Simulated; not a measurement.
# Ga2AsP(001) (R3m bulk, slab 10 Å thick) with one adsorbed SiH3 per surface cell: relaxation and tunnelling images

The task: relax Ga2AsP(001) (R3m bulk, slab 10 Å thick) with one adsorbed SiH3 per surface cell and compute the vacuum tail of its states by energy, as an STM tip samples it, and see how charge moves on adsorption.

Computed with an electronic-structure code (DFT LDA, scalar-relativistic, plane waves, PAW, unless a step's input says otherwise).

## (1) Starting point

Symmetry: P3, No. 143, trigonal system. The conventional cell has a = 3.930 Å, b = 3.930 Å, c = 29.372 Å, α = 90.00°, β = 90.00°, γ = 120.00°. Around Ga (site symmetry 3) lie 3 P at 2.39 Å. P (site symmetry 3) has 4 Ga at 2.36 to 2.39 Å as nearest neighbours. Ga (site symmetry 3) is surrounded by 1 P at 2.36 Å and 3 As at 2.42 Å. As (site symmetry 3) has 4 Ga at 2.42 to 2.45 Å as nearest neighbours. Ga (site symmetry 3) has 3 P at 2.39 Å and 1 As at 2.45 Å as nearest neighbours. Ga (site symmetry 3) is surrounded by 3 H at 2.04 Å and 1 P at 2.36 Å and 3 As at 2.42 Å and 3 Si at 2.63 Å. Around As (site symmetry 3) lie 6 H at 2.13 to 2.30 Å and 3 Si at 2.32 Å and 3 Ga at 2.42 Å. Only part of the 10 independent sites is listed.

Structure file:

```
CELL_PARAMETERS angstrom
3.93022 0.00000 0.00000
-1.96511 3.40367 0.00000
0.00000 0.00000 29.37189
ATOMIC_POSITIONS crystal
Ga 0.66667 0.33333 0.30642
P 0.00000 0.00000 0.33211
Ga 0.00000 0.00000 0.41242
As 0.33333 0.66667 0.44141
Ga 0.33333 0.66667 0.52490
P 0.66667 0.33333 0.55059
Ga 0.66667 0.33333 0.63091
As 0.00000 0.00000 0.65989
Si 0.33333 0.66667 0.67623
H 0.92296 0.43685 0.69358
H 0.56315 0.48611 0.69358
H 0.51389 0.07704 0.69358
```

Slab cut from the bulk at the bulk's listed lattice constants, lower half held.

## (2) Relaxing the atoms

File input.yaml:

```yaml
crystal:
  lattice:
    - [3.93021888, 0.0, 0.0]
    - [-1.96510944, 3.40366939, 0.0]
    - [0.0, 0.0, 29.3718891391]
  atoms:
    - { symbol: Ga, position: [0.66666667, 0.33333333, 0.3064154286] }
    - { symbol: P, position: [0.0, 0.0, 0.332110755] }
    - { symbol: Ga, position: [0.0, 0.0, 0.4124221723] }
    - { symbol: As, position: [0.33333333, 0.66666667, 0.4414089356] }
    - { symbol: Ga, position: [0.33333333, 0.66666667, 0.5248986448] }
    - { symbol: P, position: [0.66666667, 0.33333333, 0.5505939712] }
    - { symbol: Ga, position: [0.66666667, 0.33333333, 0.6309053885] }
    - { symbol: As, position: [0.0, 0.0, 0.6598921518] }
    - { symbol: Si, position: [0.3333333367, 0.6666666633, 0.676234308], spin: 1.0 }
    - { symbol: H, position: [0.9229550867, 0.4368481107, 0.6935845714] }
    - { symbol: H, position: [0.5631518891, 0.4861069658, 0.6935845714] }
    - { symbol: H, position: [0.5138930342, 0.0770449135, 0.6935845714] }
basis:
  ecutwfc: 600.0
  fft_grid_basis: typed
kpoints:
  mp_grid: { grid: [9, 9, 1] }
hamiltonian:
  xc: lda
  pseudopotentials: { kind: paw }
scf:
  occupations: { method: gaussian, width: 0.05 }
output:
  forces: true
  eigenvalues: true
  populations: true
efield:
  axis: 3
  dipole_correction: true
  ramp_width: 0.04
magnetization:
  spin_polarized: true
relax:
  adjacent_minimum: "off"
  f_tol: 0.04
  max_steps: 40
  constraints: [{ sites: [0, 1, 2, 3] }]
```

On the command line:

```console
> dft run input.yaml --threads 4 --pin off --max-ram 8847MiB --backend cpu --events-out ev --progress --plain --runs-dir out
```

The log of the run:

```text
Warning: RAYON_NUM_THREADS=4 ignored (pool sized by the plan → 4); use --threads N
Engine: dft, x86_64-unknown-linux-gnu
Pseudopotentials: kind: paw
Pseudopotential: Ga, paw, valence charge 13, recommended cutoff 420 eV (normal), Ga.paw
Pseudopotential: P, paw, valence charge 5, recommended cutoff 420 eV (normal), P.paw
Pseudopotential: As, paw, valence charge 15, recommended cutoff 420 eV (normal), As.paw
Pseudopotential: Si, paw, valence charge 4, recommended cutoff 420 eV (normal), Si.paw
Pseudopotential: H, paw, valence charge 1, recommended cutoff 420 eV (normal), H.paw
Functional definition: SPW92
  exchange = slater_x
  correlation = pw_c
Crystal: 12 atoms, lattice volume = 392.913 Å³
Basis set: ecut = 600 eV, 13119 PW (Γ)
Bands: 62, of which v1, the nominal top of the filled ones, is band 50 counted from 1 (49 counted from 0)
Symmetry: 3 space group operations
k-points: 15 of 81 (time reversal used)
Non-local potential: Ga, projectors of the file, l = 0: 2, l = 1: 2, l = 2: 3, l = 3: 1
Non-local potential: P, projectors of the file, l = 0: 2, l = 1: 2, l = 2: 2
Non-local potential: As, projectors of the file, l = 0: 2, l = 1: 2, l = 2: 3, l = 3: 1
Non-local potential: Si, projectors of the file, l = 0: 2, l = 1: 2, l = 2: 2
Non-local potential: H, projectors of the file, l = 0: 2, l = 1: 1
PAW form: soft (Blöchl's): semilocal exchange-correlation on the pseudo side does not see the compensation charge
PAW frozen core: Ga, regenerated for the run's functional, and the local potential with it (the file was generated under x = pbe(κ = 0.804, μ = 0.2195149727645171), c = pbe(β = 0.06672455060314922))
PAW frozen core: P, regenerated for the run's functional, and the local potential with it (the file was generated under x = pbe(κ = 0.804, μ = 0.2195149727645171), c = pbe(β = 0.06672455060314922))
PAW frozen core: As, regenerated for the run's functional, and the local potential with it (the file was generated under x = pbe(κ = 0.804, μ = 0.2195149727645171), c = pbe(β = 0.06672455060314922))
PAW frozen core: Si, regenerated for the run's functional, and the local potential with it (the file was generated under x = pbe(κ = 0.804, μ = 0.2195149727645171), c = pbe(β = 0.06672455060314922))
PAW one-centre angular grid: Ga, 590 points (default); XC on 64 Gauss nodes
PAW one-centre angular grid: P, 110 points (default); XC on 64 Gauss nodes
PAW one-centre angular grid: As, 590 points (default); XC on 64 Gauss nodes
PAW one-centre angular grid: Si, 110 points (default); XC on 64 Gauss nodes
PAW one-centre angular grid: H, 110 points (default); XC on 64 Gauss nodes
Initial density: superposition of atomic densities (neutral atoms: chi_scale 0, normalization atom)
Starting moments: Σ|m| = 1 μB on 1 of 12 sites
Initial wavefunctions: pseudopotential atomic-orbital guess
Functional: x = slater, c = lda
SCF iter   1: F=—  HF=-26480.931716 eV  |F-HF|=—  |Δ(HF+E_count)|=         —  Δρ=2.02e-2 (↑1.78e-2 ↓2.02e-2)  dr2=2.88e1  dr2_m=5.84e-2  M=0.260 μB ∫|m|=0.280 μB  β_m=0.30  ethr=3.10e-3  p=0.000 e·Å  D=7.92e-8 V/Å  ΔV_dip=-0.00 eV  dr2_dipole=1.52e1  V_vac-E_F(+/−)=6.41/6.41 eV  ⟨swp⟩=8.5  Hψ=9056  notcnv=0  defer=20
efield: sawtooth ramp at fractional position 0.9800 (placed from the atoms, in the widest stretch of the axis that holds none; the zero of the levels goes with the place), width 0.0400; the density the first Hamiltonian is built on has a dipole p = 0.000 e·Å; the dipole correction subtracts the counter field D = 7.92e-8 V/Å, which shifts the + side's vacuum level by -0.00 eV against the − side's; the planar-averaged density in the ramp window peaks in size at 2.5e-7 e/Å³
preconditioner: auto → Resta (q_TF=auto, 2.168 Å⁻¹)  ε∞=2.5  [insulator: Δε(μ)=0.090 eV  Ē_g=13.550 eV  σ=0.050 eV  W_gap=0.76  n_scr=86 (ndim 8)  ℏωp=16.7 eV  f_vac=0.500  D(μ)=0.96/eV (n_scr^D=6)  ε∞_Penn≈2.5  vacuum switching on, ρ_ref=1.3e-2 e/Å³]
[... 47 lines left out ...]
SCF converged after 3 iterations
Magnetization: 0.5705 μB (49.7852 up, 49.2148 down)
Absolute magnetization: 0.6232 μB (∫|ρ↑−ρ↓|, with the PAW one-centre terms)
Spin contamination: 0.0422 ħ² per cell (⟨S²⟩ above its minimum at these occupations)
Per-site moments (μB) at R_I (Å): [(0.1117997052707218, 0.9864250918814818), (0.060994924563858785, 0.9730454437850844), (0.012709842041273949, 0.9730454437850844), (0.01706816869589568, 0.9997274824699928), (0.003606325530476414, 0.9809492970210326), (0.0036780717311008706, 0.9727268896738366), (-0.0018469459208965097, 0.9727268896738366), (-0.0003784652431908741, 1.020539243122945), (-0.0011494297741105877, 0.6183008672014736), (-0.00032380619328141485, 0.6183008672014736), (-0.00032380619328144813, 0.6183008672014737), (-0.00032380619328140075, 0.6183008672014737)]
Free energy (F): -26482.279928 eV
Harris-Foulkes:  -26482.279928 eV  (|F-HF|=1.09e-8)
Internal energy: -26482.275038 eV  (E = F + TS)
E sigma→0 (E₀):  -26482.277483 eV
Entropy (-TS):   -0.004890 eV (-0.408 meV/atom)
Fermi energy:    1.634073 eV
Dipole field:    D = -0.029671 V/Å  (p = -0.064426 e·Å, saw-weighted, corrected)
Work function:   Φ+ = 4.8687 eV   Φ− = 3.9972 eV
Levels:          The Fermi level and band energies are counted from a zero that moves with the ramp; work functions are not
--- Per-component energies (eV) ---
  E_band       = -1375.497666
  E_kinetic    = 890.923681
  E_local      = -104085.078006  (includes V_loc(G=0)·N_el)
  E_nonlocal   = 476.307512
  E_hartree    = 51577.855323
  E_xc         = -635.166896
  E_vxc        = -594.734122  (∫ρ·V_xc dr)
  E_paw        = -12724.032813  (= ΣΔE_a)
  E_vpaw       = -1219.520009  (= ΣTr[D̂ρ^β])
  E_aug_tail   = -0.000153  (compensation charges beyond the density's cutoff)
  E_efield     = 0.000956  (sawtooth field / dipole correction)
  E_vefield    = 0.865134  (∫n·V_field dr)
  E_ewald      = 38005.531944
  E_core_change = 11.383413  (= ΣΔE_core)
  E_smearing   = -0.004890  (= −TS)
  E_closure    = -0.000000  (closes the sum)
  Σ components = -26482.279928   (vs F -26482.279928, Δ=0.00e0)
--- Forces (eV/Å), atoms counted from 1 ---
  atom   1  Ga     0.00000000     0.00000000     0.48326013
  atom   2  P     -0.00000000    -0.00000000    -0.46751897
  atom   3  Ga    -0.00000000     0.00000000     0.21518221
  atom   4  As    -0.00000000    -0.00000000    -0.22903684
  atom   5  Ga     0.00000000     0.00000000    -0.00021098
  atom   6  P      0.00000000    -0.00000000     0.00006151
  atom   7  Ga     0.00000000     0.00000000    -0.00029490
  atom   8  As     0.00000000     0.00000000    -0.00010007
  atom   9  Si     0.00000000     0.00000000    -0.00090187
  atom  10  H      0.00013620    -0.00015972    -0.00018261
  atom  11  H      0.00007022     0.00019781    -0.00018261
  atom  12  H     -0.00020642    -0.00003809    -0.00018261
  max |Σ_I F_I| component: 1.08e-4 eV/Å
--- Band table (eV; the first three rows and the last of 30) ---
[... 4 lines left out ...]
--- Relaxed structure (16 steps of the walk, 16 accepted, 0 SCFs on fresh bases) ---
  F+E_penalty+E_count = -26482.27992770 eV   max|allowed force component| = 9.019e-4 eV/Å
  atoms:
    - { symbol: Ga, position: [0.6666666666666666, 0.3333333333333334, 0.30641542860000004] }
    - { symbol: P, position: [-3.0839530759533766e-18, 5.396917510687144e-17, 0.33211075500000004] }
    - { symbol: Ga, position: [-3.0839530759533766e-18, 5.396917510687144e-17, 0.41242217230000006] }
    - { symbol: As, position: [0.3333333333333333, 0.6666666666666666, 0.44140893560000005] }
    - { symbol: Ga, position: [0.3333333333333333, 0.6666666666666666, 0.5248238820644531] }
    - { symbol: P, position: [0.6666666666666666, 0.3333333333333334, 0.5490491215317588] }
    - { symbol: Ga, position: [0.6666666666666666, 0.3333333333333334, 0.6293342466042741] }
    - { symbol: As, position: [2.4346820424967206e-19, 5.396917510687142e-17, 0.6628999152701178] }
    - { symbol: Si, position: [0.33333333333333337, 0.6666666666666666, 0.7305494798661786] }
    - { symbol: H, position: [0.9586349864776977, 0.3386776008212017, 0.7496484733304071] }
    - { symbol: H, position: [0.6613223991787984, 0.619957385656496, 0.7496484733304071] }
    - { symbol: H, position: [0.38004261434350417, 0.04136501352230243, 0.7496484733304071] }
--- Löwdin populations: 12 sites ---
  site symbol       q [e]    m [muB]
     0     Ga     12.9730     0.4145
     1      P      4.9409     0.0795
     2     Ga     12.9842     0.0323
     3     As     14.9865     0.0348
     4     Ga     12.9765     0.0097
     5      P      4.9481     0.0066
     6     Ga     12.9753    -0.0058
     7     As     15.0810     0.0003
     8     Si      3.6681    -0.0128
     9      H      1.0522    -0.0004
    10      H      1.0522    -0.0004
    11      H      1.0522    -0.0004
  spilling = 0.003130 (of n_electrons = 99.000000)
```

It took 5.5 min on 4 threads of Intel Xeon 6975P-C (Granite Rapids), shared host; peak memory 2 GiB.

The steps of the relaxation:

```
step  energy from step 1 (eV/cell)  largest force component (eV/Å)
   1                        0.0000                          3.7989
   2                       -1.5853                          1.8616
   3                       -2.6878                          1.8332
   4                       -3.2166                          0.9601
   5                       -3.5194                          0.3964
   6                       -3.7397                          0.3299
   7                       -3.9137                          0.1968
   8                       -4.0269                          0.1108
   9                       -4.1003                          0.1471
  10                       -4.1562                          0.2508
  11                       -4.1830                          0.2510
  12                       -4.1943                          0.1895
  13                       -4.1966                          0.1006
  14                       -4.1971                          0.0938
  15                       -4.1977                          0.0009
  16                       -4.1977                          0.0009
```

Step 1 is the start.

A dipole layer in the vacuum cancels the field that periodic copies would set up if the slab's two faces differ.

Atoms 1, 2, 3, 4, counted from 1, stay fixed.

This gives work function 4.87 eV (top face), 4.00 eV (bottom face); dipole along +c -0.064 e·Å per cell.

[end of part 1 of 4]
